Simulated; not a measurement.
# InAs: vibrational, elastic and dielectric response, part 2 of 3

Aim: for InAs, relax the cell, tighten the relaxation for response calculations, compute the phonons at Γ and, if it has a gap, its response to an electric field and get the elastic tensor.

DFT LDA, scalar-relativistic, plane waves, PAW. The steps go on from the part before.

### 4 Tight relaxation for the response runs, with the smearing for a metal

Response runs need a geometry at rest under their own mesh and occupations; hence this stricter relaxation.

Contents of input.yaml:

```yaml
crystal:
  lattice:
    - [4.2504478591, 0.0, 0.0]
    - [-2.1252239296, 3.6809958234, 0.0]
    - [0.0, 0.0, 6.9885764049]
  atoms:
    - { symbol: In, position: [0.6666666667, 0.3333333333, 0.5005966975] }
    - { symbol: In, position: [0.3333333333, 0.6666666667, 0.0005966975] }
    - { symbol: As, position: [0.6666666667, 0.3333333333, 0.8749033025] }
    - { symbol: As, position: [0.3333333333, 0.6666666667, 0.3749033025] }
basis:
  ecutwfc: 420
kpoints:
  mp_grid: { grid: [12, 12, 6] }
hamiltonian:
  xc: lda
scf:
  occupations: { method: fermi_dirac, width: 0.15 }
output:
  forces: true
  stress: true
  eigenvalues: true
relax:
  adjacent_minimum: "off"
  f_tol: 0.001
  max_steps: 60
  cell: { stress_tol: 0.01 }
```

Launch:

```sh
dft run input.yaml --threads 4 --pin off --max-ram 10240MiB --backend cpu --events-out ev --progress --plain --runs-dir out
```

Output:

```text
Warning: RAYON_NUM_THREADS=4 ignored (pool sized by the plan → 4); use --threads N
band count auto-derived: 35 (N_el = 56.0; filled up to band 28; 34 by the electrons, moments and atoms)
Engine: dft, x86_64-unknown-linux-gnu
Pseudopotentials: kind: paw
Pseudopotential: In, paw, valence charge 13, recommended cutoff 420 eV (normal), In.paw
Pseudopotential: As, paw, valence charge 15, recommended cutoff 420 eV (normal), As.paw
Functional definition: SPW92
  exchange = slater_x
  correlation = pw_c
Crystal: 4 atoms, lattice volume = 109.342 Å³
Basis set: ecut = 420 eV, 2105 PW (Γ)
Bands: 35, of which v1, the nominal top of the filled ones, is band 28 counted from 1 (27 counted from 0)
Symmetry: 12 space group operations
Space group: P63mc (ITA 186), of the structure as read, at distance tolerance 4.8e-5 Å
k-points: 76 of 864 (time reversal used)
Non-local potential: In, projectors of the file, l = 0: 2, l = 1: 2, l = 2: 2, l = 3: 2
Non-local potential: As, projectors of the file, l = 0: 2, l = 1: 2, l = 2: 3, l = 3: 1
PAW form: soft (Blöchl's): semilocal exchange-correlation on the pseudo side does not see the compensation charge
PAW frozen core: In, regenerated for the run's functional, and the local potential with it (the file was generated under x = pbe(κ = 0.804, μ = 0.2195149727645171), c = pbe(β = 0.06672455060314922))
PAW frozen core: As, regenerated for the run's functional, and the local potential with it (the file was generated under x = pbe(κ = 0.804, μ = 0.2195149727645171), c = pbe(β = 0.06672455060314922))
PAW one-centre angular grid: In, 590 points (default); XC on 64 Gauss nodes
PAW one-centre angular grid: As, 590 points (default); XC on 64 Gauss nodes
Initial density: superposition of atomic densities (neutral atoms: chi_scale 0, normalization atom), corrected by the library's trained network
Initial wavefunctions: pseudopotential atomic-orbital guess
Functional: x = slater, c = lda
SCF iter   1: F=—  HF=-20462.474089 eV  |F-HF|=—  |Δ(HF+E_count)|=         —  Δρ=7.03e-3  dr2=4.04e-2  ethr=1.77e-3  ⟨swp⟩=6.2  Hψ=11445  notcnv=0
preconditioner: auto → Resta (q_TF=auto, 2.440 Å⁻¹)  ε∞=3.2  [insulator: Δε(μ)=0.534 eV  Ē_g=14.280 eV  σ=0.150 eV  W_gap=0.70  n_scr=22 (ndim 8)  ℏωp=21.3 eV  f_vac=0.095  D(μ)=0.06/eV (n_scr^D=0)  ε∞_Penn≈3.2]
SCF iter   2: F=—  HF=-20462.461354 eV  |F-HF|=—  |Δ(HF+E_count)|=   1.27e-2  Δρ=3.00e-3  dr2=7.49e-3  ethr=7.21e-5  ⟨swp⟩=2.0  Hψ=4637  notcnv=0
SCF iter   3: F=—  HF=-20462.459466 eV  |F-HF|=—  |Δ(HF+E_count)|=   1.89e-3  Δρ=6.67e-4  dr2=4.07e-4  ethr=1.34e-5  ⟨swp⟩=3.0  Hψ=4122  notcnv=0
SCF iter   4: F=—  HF=-20462.459453 eV  |F-HF|=—  |Δ(HF+E_count)|=   1.33e-5  Δρ=1.69e-4  dr2=3.50e-5  ethr=7.27e-7  ⟨swp⟩=2.0  Hψ=4724  notcnv=0
SCF iter   5: F=—  HF=-20462.459455 eV  |F-HF|=—  |Δ(HF+E_count)|=   2.70e-6  Δρ=5.47e-5  dr2=4.46e-6  ethr=6.26e-8  ⟨swp⟩=2.0  Hψ=4787  notcnv=0
SCF iter   6: F=—  HF=-20462.459456 eV  |F-HF|=—  |Δ(HF+E_count)|=   8.18e-7  Δρ=1.48e-5  dr2=3.49e-7  ethr=7.96e-9  ⟨swp⟩=2.0  Hψ=4789  notcnv=0
SCF iter   7: F=-20462.459456 eV  HF=-20462.459456 eV  |F-HF|=4.03e-9  |Δ(HF+E_count)|=   1.52e-7  Δρ=2.25e-6  dr2=7.16e-9  ethr=1.79e-10  ⟨swp⟩=5.2  Hψ=9734  notcnv=0
SCF 1 converged in 7 iterations: F = -20462.459456 eV  dr2 = 7.16e-9
relax step   1: F+E_penalty+E_count = -20462.45945627 eV  Δ(F+E_penalty+E_count) = +0.000e0 eV  max|allowed force component| = 1.333e-3 eV/Å  Δτ_max = 0.0000 Å  P = +0.010 GPa  Ω = 109.342 Å³  (7 SCF iters, dr2 threshold 1.00e-7 eV, accepted)
Crystal: 4 atoms, lattice volume = 109.369 Å³
Initial density: handed on by an earlier stage of this run
Initial wavefunctions: those handed on with the density
iter 1 solved again at ethr=3.37e-10 eV; its pass at ethr=3.10e-3 eV (dr2=1.89e-7 eV) is discarded
SCF iter   1: F=—  HF=-20462.459453 eV  |F-HF|=—  |Δ(HF+E_count)|=         —  Δρ=1.08e-5  dr2=1.87e-7  ethr=3.37e-10  ⟨swp⟩=3.1  Hψ=12797  notcnv=0
preconditioner: auto → Resta (q_TF=auto, 2.440 Å⁻¹)  ε∞=3.2  [insulator: Δε(μ)=0.581 eV  Ē_g=14.321 eV  σ=0.150 eV  W_gap=0.74  n_scr=22 (ndim 8)  ℏωp=21.3 eV  f_vac=0.081  D(μ)=0.05/eV (n_scr^D=0)  ε∞_Penn≈3.2]
SCF iter   2: F=—  HF=-20462.459453 eV  |F-HF|=—  |Δ(HF+E_count)|=   3.71e-8  Δρ=5.74e-6  dr2=5.15e-8  ethr=3.34e-10  ⟨swp⟩=1.9  Hψ=3290  notcnv=0
SCF iter   3: F=—  HF=-20462.459453 eV  |F-HF|=—  |Δ(HF+E_count)|=   5.38e-9  Δρ=1.24e-6  dr2=3.07e-9  ethr=9.20e-11  ⟨swp⟩=2.1  Hψ=3216  notcnv=0
SCF iter   4: F=-20462.459453 eV  HF=-20462.459453 eV  |F-HF|=2.73e-10  |Δ(HF+E_count)|=  4.55e-10  Δρ=4.60e-7  dr2=4.10e-10  ethr=1.05e-12  ⟨swp⟩=4.7  Hψ=9466  notcnv=0
SCF 2 converged in 4 iterations: F = -20462.459453 eV  dr2 = 4.10e-10
relax step   2: F+E_penalty+E_count = -20462.45945272 eV  Δ(F+E_penalty+E_count) = +3.550e-6 eV  max|allowed force component| = 4.094e-4 eV/Å  Δτ_max = 0.0000 Å  P = -0.004 GPa  Ω = 109.369 Å³  energy of the carried Pulay correction = -4.441e-6 eV  (4 SCF iters, dr2 threshold 5.88e-10 eV, accepted)
Initial wavefunctions: pseudopotential atomic-orbital guess (no wavefunctions were taken with the density)
iter 1 solved again at ethr=4.61e-8 eV; its pass at ethr=3.10e-3 eV (dr2=2.58e-5 eV) is discarded
SCF iter   1: F=—  HF=-20462.459461 eV  |F-HF|=—  |Δ(HF+E_count)|=         —  Δρ=6.66e-7  dr2=4.63e-10  ethr=4.61e-8  ⟨swp⟩=2.9  Hψ=17491  notcnv=0
eigensolver tolerance schedule: the retry pair's looser diagonalisation over-reported the residual by 55652.55 of it (diagonalisation noise at 4.77 of the residual, at the tolerance the schedule requests for it); recorded, not acted on — ethr = c·dr2/N_el stays at c = 1.0e-1
SCF iter   2: F=—  HF=-20462.459459 eV  |F-HF|=—  |Δ(HF+E_count)|=   2.22e-6  Δρ=3.20e-7  dr2=1.70e-10  ethr=1.00e-12  ⟨swp⟩=3.8  Hψ=7194  notcnv=0
SCF iter   3: F=—  HF=-20462.459459 eV  |F-HF|=—  |Δ(HF+E_count)|=  3.64e-12  Δρ=2.41e-7  dr2=9.79e-11  ethr=1.00e-12  ⟨swp⟩=1.5  Hψ=3050  notcnv=0
SCF iter   4: F=—  HF=-20462.459459 eV  |F-HF|=—  |Δ(HF+E_count)|=  5.46e-11  Δρ=4.02e-8  dr2=1.72e-12  ethr=1.00e-12  ⟨swp⟩=1.0  Hψ=2660  notcnv=0
SCF iter   5: F=-20462.459459 eV  HF=-20462.459459 eV  |F-HF|=0.00e0  |Δ(HF+E_count)|=  7.28e-12  Δρ=1.54e-8  dr2=1.88e-13  ethr=1.00e-12  ⟨swp⟩=5.7  Hψ=10540  notcnv=0
SCF 3 converged in 5 iterations: F = -20462.459459 eV  dr2 = 1.88e-13
relax step   3: F+E_penalty+E_count = -20462.45945868 eV  Δ(F+E_penalty+E_count) = -5.958e-6 eV  max|allowed force component| = 4.092e-4 eV/Å  Δτ_max = 0.0000 Å  P = -0.004 GPa  Ω = 109.369 Å³  stress off target by 5.58e-3 GPa  SCF on the basis re-selected at this cell (its energy is not comparable with the rows above)  (5 SCF iters)
basis re-selected at this cell: Δ(F+E_penalty+E_count) = -5.958e-6 eV, ΔP = +0.000 GPa vs the last step (what re-selecting the basis moved, of the pressure what is left beyond the Pulay correction that the steps carried, after the strain that the cell walked since its last selection, with what the two solves' SCF thresholds leave and, on support functions, any second-order correction that the steps lacked; it is no measure of the basis error at this ecutwfc). This SCF's stress stands 5.58e-3 GPa from its target on what of the cell is left free (relax.cell.stress_tol is 1.00e-2 GPa) and its largest allowed force component is 4.09e-4 eV/Å (relax.f_tol is 1.00e-3 eV/Å): within both
SCF converged after 5 iterations
Free energy (F): -20462.459459 eV
Harris-Foulkes:  -20462.459459 eV  (|F-HF|=0.00e0)
Internal energy: -20462.453151 eV  (E = F + TS)
E sigma→0 (E₀):  -20462.456305 eV
Entropy (-TS):   -0.006308 eV (-1.577 meV/atom)
Fermi energy:    8.064570 eV
--- Per-component energies (eV) ---
  E_band       = -637.412556
  E_kinetic    = 697.093397
  E_local      = -6555.976617  (includes V_loc(G=0)·N_el)
  E_nonlocal   = -589.930116
  E_hartree    = 3164.148944
  E_xc         = -585.165312
  E_vxc        = -361.675747  (∫ρ·V_xc dr)
  E_paw        = -11539.684655  (= ΣΔE_a)
  E_vpaw       = -155.221439  (= ΣTr[D̂ρ^β])
  E_aug_tail   = 0.000070  (compensation charges beyond the density's cutoff)
  E_ewald      = -5057.658394
  E_core_change = 4.719533  (= ΣΔE_core)
  E_smearing   = -0.006308  (= −TS)
  E_closure    = 0.000000  (closes the sum)
  Σ components = -20462.459459   (vs F -20462.459459, Δ=0.00e0)
--- Forces (eV/Å), atoms counted from 1 ---
  atom   1  In    -0.00000000     0.00000000    -0.00040876
  atom   2  In     0.00000000    -0.00000000    -0.00040876
  atom   3  As    -0.00000000     0.00000000     0.00040967
  atom   4  As     0.00000000     0.00000000     0.00040967
  max |Σ_I F_I| component: 1.84e-6 eV/Å
--- Stress (GPa, compression-positive) ---
       -0.005578       0.000000      -0.000000
        0.000000      -0.005578       0.000000
       -0.000000       0.000000      -0.001221
  P = ⅓ Tr σ = -0.0041 GPa (-0.041 kbar)
--- Band table (eV; the first three rows and the last of 76) ---
  k-point 0: bands = ["-27.4793", "-27.4792", "-27.4773", "-27.4773", "-27.4773", "-27.4773", "-27.4693", "-27.4693", "-27.4690", "-27.4690", "-6.8213", "-6.6838", "-6.6790", "-6.6790", "-6.6577", "-6.6577", "-6.5634", "-6.5634", "-6.5393", "-6.5393", "-4.3361", "-2.8253", "1.7755", "6.6513", "6.6513", "7.3613", "7.6234", "7.7319", "7.7319", "8.3128", "11.4072", "11.4072", "11.7107", "13.0171", "13.0171"]
  k-point 1: bands = ["-27.4792", "-27.4792", "-27.4773", "-27.4773", "-27.4773", "-27.4773", "-27.4693", "-27.4693", "-27.4690", "-27.4690", "-6.8128", "-6.6939", "-6.6779", "-6.6779", "-6.6595", "-6.6595", "-6.5615", "-6.5615", "-6.5407", "-6.5407", "-4.2622", "-2.9760", "2.0614", "6.2717", "6.7104", "6.7104", "7.6405", "7.6405", "8.3851", "8.5347", "11.4915", "11.4915", "11.5853", "12.8550", "12.8550"]
  k-point 2: bands = ["-27.4792", "-27.4792", "-27.4773", "-27.4773", "-27.4773", "-27.4773", "-27.4693", "-27.4693", "-27.4691", "-27.4691", "-6.7891", "-6.7207", "-6.6746", "-6.6746", "-6.6640", "-6.6640", "-6.5565", "-6.5565", "-6.5445", "-6.5445", "-4.0485", "-3.3282", "2.8129", "5.0334", "6.8792", "6.8792", "7.4100", "7.4100", "8.5925", "9.0188", "11.7267", "11.7267", "11.7778", "12.4837", "12.4837"]
  k-point 75: bands = ["-27.4790", "-27.4790", "-27.4773", "-27.4773", "-27.4773", "-27.4773", "-27.4690", "-27.4690", "-27.4690", "-27.4690", "-6.8487", "-6.8487", "-6.6310", "-6.6310", "-6.6270", "-6.6270", "-6.5566", "-6.5566", "-6.5543", "-6.5543", "-2.3725", "-2.3725", "1.8055", "1.8055", "4.4004", "4.4004", "6.1967", "6.1967", "9.7671", "9.7671", "12.1965", "12.1965", "13.2314", "13.2314", "14.8591"]
--- Relaxed structure (2 steps of the walk, 2 accepted, 1 SCFs on fresh bases) ---
  F+E_penalty+E_count = -20462.45945868 eV   max|allowed force component| = 4.092e-4 eV/Å   (the final SCF, on the basis selected at the relaxed cell)
  cell:  # Å, volume = 109.3686 Å³
    - [4.250986162634652, 2.8871297069229898e-11, -4.844447963551296e-47]
    - [-2.125493081342329, 3.6814620079633, -6.177294739965692e-36]
    - [0.0, -1.1727939486192192e-35, 6.988476322331994]
  atoms:
    - { symbol: In, position: [0.6666666666666665, 0.3333333333333333, 0.5006003983728409] }
    - { symbol: In, position: [0.3333333333333333, 0.6666666666666667, 0.0006003983728408517] }
    - { symbol: As, position: [0.6666666666666665, 0.3333333333333333, 0.8748996016271591] }
    - { symbol: As, position: [0.3333333333333333, 0.6666666666666667, 0.37489960162715913] }
```

Wall time 18 s (4 threads of Intel Xeon Platinum 8488C (Sapphire Rapids), shared host); peak memory 0.58 GiB.

The steps of the relaxation:

| step | energy from step 1 (eV/cell) | largest force component (eV/Å) | pressure (GPa) | volume (Å³) |
| --- | --- | --- | --- | --- |
| 1 | 0.0000 | 0.0013 | 0.01 | 109.34 |
| 2 | 0.0000 | 0.0004 | 0.00 | 109.37 |
| 3 | 0.0000 | 0.0004 | 0.00 | 109.37 |

Step 1 is the start. Step 3 repeats the geometry before it on a plane-wave basis chosen anew for that cell, so its energy need not be comparable with the rows above.

|  | before | after | change |
| --- | --- | --- | --- |
| a (Å) | 4.250 | 4.251 | 0.0 % |
| b (Å) | 4.250 | 4.251 | 0.0 % |
| c (Å) | 6.989 | 6.988 | 0.0 % |
| volume (Å³/atom) | 27.34 | 27.34 | 0.0 % |
| shortest distance (Å) | 2.606 | 2.607 | 0.0 % |
| space group (0.01 Å) | P6_3mc | P6_3mc | same |

The run keeps the 12 symmetry operations of the start, so it could not have lowered the symmetry.

### 5 Linear response at Γ

Contents of input.yaml:

```yaml
crystal:
  lattice:
    - [4.2509861626, 0.0, 0.0]
    - [-2.1254930813, 3.681462008, 0.0]
    - [0.0, 0.0, 6.9884763223]
  atoms:
    - { symbol: In, position: [0.6666666667, 0.3333333333, 0.5006003984] }
    - { symbol: In, position: [0.3333333333, 0.6666666667, 0.0006003984] }
    - { symbol: As, position: [0.6666666667, 0.3333333333, 0.8748996016] }
    - { symbol: As, position: [0.3333333333, 0.6666666667, 0.3748996016] }
basis:
  ecutwfc: 420
kpoints:
  mp_grid: { grid: [12, 12, 6] }
hamiltonian:
  xc: lda
scf:
  occupations: { method: fermi_dirac, width: 0.15 }
output:
  eigenvalues: true
phonons:
  method: dfpt
  eigenvectors: true
```

Launch:

```sh
dft run input.yaml --threads 4 --pin off --max-ram 10240MiB --backend cpu --events-out ev --progress --plain --runs-dir out
```

Output:

```text
Warning: RAYON_NUM_THREADS=4 ignored (pool sized by the plan → 4); use --threads N
band count auto-derived: 35 (N_el = 56.0; filled up to band 28; 34 by the electrons, moments and atoms)
[... 7 set-up lines as earlier in the session ...]
Crystal: 4 atoms, lattice volume = 109.369 Å³
Basis set: ecut = 420 eV, 2105 PW (Γ), exchange–correlation on 60×60×96 points (8 copies of the dense FFT grid, shifted against one another)
Bands: 35, of which v1, the nominal top of the filled ones, is band 28 counted from 1 (27 counted from 0)
[... 1 set-up line as earlier in the session ...]
k-points: 242 of 864 (irreducible under 2 space group operations, time reversal used)
[... 10 set-up lines as earlier in the session ...]
SCF iter   1: F=—  HF=-20462.474105 eV  |F-HF|=—  |Δ(HF+E_count)|=         —  Δρ=7.03e-3  dr2=4.04e-2  ethr=1.77e-3  ⟨swp⟩=6.2  Hψ=36456  notcnv=0
preconditioner: auto → Resta (q_TF=auto, 2.440 Å⁻¹)  ε∞=3.2  [insulator: Δε(μ)=0.533 eV  Ē_g=14.279 eV  σ=0.150 eV  W_gap=0.70  n_scr=22 (ndim 8)  ℏωp=21.3 eV  f_vac=0.095  D(μ)=0.06/eV (n_scr^D=0)  ε∞_Penn≈3.2]
SCF iter   2: F=—  HF=-20462.461362 eV  |F-HF|=—  |Δ(HF+E_count)|=   1.27e-2  Δρ=3.00e-3  dr2=7.49e-3  ethr=7.21e-5  ⟨swp⟩=2.0  Hψ=14764  notcnv=0
SCF iter   3: F=—  HF=-20462.459472 eV  |F-HF|=—  |Δ(HF+E_count)|=   1.89e-3  Δρ=6.67e-4  dr2=4.07e-4  ethr=1.34e-5  ⟨swp⟩=3.0  Hψ=13120  notcnv=0
SCF iter   4: F=—  HF=-20462.459458 eV  |F-HF|=—  |Δ(HF+E_count)|=   1.41e-5  Δρ=1.69e-4  dr2=3.52e-5  ethr=7.27e-7  ⟨swp⟩=2.0  Hψ=15121  notcnv=0
SCF iter   5: F=—  HF=-20462.459461 eV  |F-HF|=—  |Δ(HF+E_count)|=   2.95e-6  Δρ=5.47e-5  dr2=4.47e-6  ethr=6.29e-8  ⟨swp⟩=2.0  Hψ=15239  notcnv=0
SCF iter   6: F=—  HF=-20462.459459 eV  |F-HF|=—  |Δ(HF+E_count)|=   1.99e-6  Δρ=1.48e-5  dr2=3.50e-7  ethr=7.98e-9  ⟨swp⟩=2.0  Hψ=15247  notcnv=0
SCF iter   7: F=—  HF=-20462.459459 eV  |F-HF|=—  |Δ(HF+E_count)|=   1.53e-7  Δρ=2.26e-6  dr2=7.24e-9  ethr=6.24e-10  ⟨swp⟩=2.0  Hψ=10237  notcnv=0
SCF iter   8: F=—  HF=-20462.459459 eV  |F-HF|=—  |Δ(HF+E_count)|=   5.86e-9  Δρ=5.40e-7  dr2=3.87e-10  ethr=1.29e-11  ⟨swp⟩=2.0  Hψ=15195  notcnv=0
SCF iter   9: F=—  HF=-20462.459459 eV  |F-HF|=—  |Δ(HF+E_count)|=  5.82e-11  Δρ=9.85e-8  dr2=1.39e-11  ethr=1.00e-12  ⟨swp⟩=2.0  Hψ=15247  notcnv=0
SCF iter  10: F=-20462.459459 eV  HF=-20462.459459 eV  |F-HF|=1.46e-11  |Δ(HF+E_count)|=  1.46e-11  Δρ=3.46e-8  dr2=1.13e-12  ethr=1.00e-12  ⟨swp⟩=5.0  Hψ=31475  notcnv=0
SCF 1 converged in 10 iterations: F = -20462.459459 eV  dr2 = 1.13e-12
DFPT response loops at Γ: preconditioner auto → Kerker (q_TF=auto, 2.440 Å⁻¹) (partly filled bands, converged f_vac=0.081); β = 1.00, the filter's whole step (`scf.mixing.beta` (0.50) is not read by the response loops under this deck's `scf.mixing.preconditioner`; to damp them name `kerker` or `kerker_dos`, under which they read `scf.mixing.beta`, and type it under 1.00, their step now; both keys bind the ground state too); Broyden in place of MSR1
SCF converged after 10 iterations
Free energy (F): -20462.459459 eV
Harris-Foulkes:  -20462.459459 eV  (|F-HF|=1.46e-11)
Internal energy: -20462.453151 eV  (E = F + TS)
E sigma→0 (E₀):  -20462.456305 eV
Entropy (-TS):   -0.006308 eV (-1.577 meV/atom)
Fermi energy:    8.064570 eV
--- Per-component energies (eV) ---
  E_band       = -637.412567
  E_kinetic    = 697.093399
  E_local      = -6555.976612  (includes V_loc(G=0)·N_el)
  E_nonlocal   = -589.930123
  E_hartree    = 3164.148941
  E_xc         = -585.165313
  E_vxc        = -361.675748  (∫ρ·V_xc dr)
  E_paw        = -11539.684652  (= ΣΔE_a)
  E_vpaw       = -155.221427  (= ΣTr[D̂ρ^β])
  E_aug_tail   = 0.000070  (compensation charges beyond the density's cutoff)
  E_ewald      = -5057.658394
  E_core_change = 4.719533  (= ΣΔE_core)
  E_smearing   = -0.006308  (= −TS)
  E_closure    = 0.000000  (closes the sum)
  Σ components = -20462.459459   (vs F -20462.459459, Δ=0.00e0)
--- Band table (eV; the first three rows and the last of 242) ---
  k-point 0: bands = ["-27.4793", "-27.4792", "-27.4773", "-27.4773", "-27.4773", "-27.4773", "-27.4693", "-27.4693", "-27.4690", "-27.4690", "-6.8213", "-6.6838", "-6.6790", "-6.6790", "-6.6577", "-6.6577", "-6.5634", "-6.5634", "-6.5393", "-6.5393", "-4.3361", "-2.8253", "1.7755", "6.6513", "6.6513", "7.3613", "7.6234", "7.7319", "7.7319", "8.3128", "11.4072", "11.4072", "11.7107", "13.0171", "13.0171"]
  k-point 1: bands = ["-27.4792", "-27.4792", "-27.4773", "-27.4773", "-27.4773", "-27.4773", "-27.4693", "-27.4693", "-27.4690", "-27.4690", "-6.8128", "-6.6939", "-6.6779", "-6.6779", "-6.6595", "-6.6595", "-6.5615", "-6.5615", "-6.5407", "-6.5407", "-4.2622", "-2.9760", "2.0614", "6.2717", "6.7104", "6.7104", "7.6405", "7.6405", "8.3851", "8.5347", "11.4915", "11.4915", "11.5853", "12.8550", "12.8550"]
  k-point 2: bands = ["-27.4792", "-27.4792", "-27.4773", "-27.4773", "-27.4773", "-27.4773", "-27.4693", "-27.4693", "-27.4691", "-27.4691", "-6.7891", "-6.7207", "-6.6746", "-6.6746", "-6.6640", "-6.6640", "-6.5565", "-6.5565", "-6.5445", "-6.5445", "-4.0485", "-3.3282", "2.8129", "5.0334", "6.8792", "6.8792", "7.4100", "7.4100", "8.5925", "9.0188", "11.7267", "11.7267", "11.7778", "12.4837", "12.4837"]
  k-point 241: bands = ["-27.4790", "-27.4790", "-27.4774", "-27.4774", "-27.4772", "-27.4772", "-27.4691", "-27.4691", "-27.4689", "-27.4689", "-6.8422", "-6.8422", "-6.6358", "-6.6358", "-6.6279", "-6.6279", "-6.5630", "-6.5630", "-6.5465", "-6.5465", "-2.5807", "-2.5807", "2.0506", "2.0506", "4.8608", "4.8608", "6.0262", "6.0262", "9.9045", "9.9045", "12.1094", "12.1094", "12.8771", "12.8771", "13.7618"]
--- Phonons (Γ-DFPT): 4 representative perturbations + reference, on 242 of 864 k-points (Σ response iterations 12) ---
  k mesh reduced under 2 symmetry operations, with k and −k counted as one. Each operation leaves every solved perturbation unchanged. A smaller set is not used because it would not reduce the number of displacements times k-points to solve
  ASR residual: 4.436e-5 → 0.000e0 eV/Å²; symmetrization residual: 3.293e-5 eV/Å²
  ASR residual per site (eV/Å²): 3.41e-5 3.41e-5 4.44e-5 4.44e-5
  Γ frequencies (cm⁻¹): 0.00 0.00 0.00 38.91 38.91 149.93 207.08 212.12 212.12 213.68 217.08 217.08
  non-analytic LO–TO correction: not included (Born effective charges unavailable; polar crystals: no LO–TO splitting at Γ)
```

Wall time 2.1 min (4 threads of Intel Xeon Platinum 8488C (Sapphire Rapids), shared host); peak memory 3 GiB.

The optical modes at Γ, the three translations left out (i: imaginary):

```
cm⁻¹   meV  modes
  39   4.8      2
 150  18.6      1
 207  25.7      1
 212  26.3      2
 214  26.5      1
 217  26.9      2
```

Displacements in the lowest optical mode (39 cm⁻¹), eigenvector over the root of the mass, scaled so that the longest move is 1. It is one member of a degenerate level, so its direction within the level is arbitrary.

```
atom     x      y     z
 In1  0.00   1.00  0.00
 In2  0.00  -1.00  0.00
 As3  0.00  -0.93  0.00
 As4  0.00   0.93  0.00
```

Displacements in the highest mode (217 cm⁻¹), eigenvector over the root of the mass, scaled so that the longest move is 1. It is one member of a degenerate level, so its direction within the level is arbitrary.

```
atom     x      y     z
 In1  0.00  -0.65  0.00
 In2  0.00  -0.65  0.00
 As3  0.00   1.00  0.00
 As4  0.00   1.00  0.00
```

(Continued in part 3 of 3.)
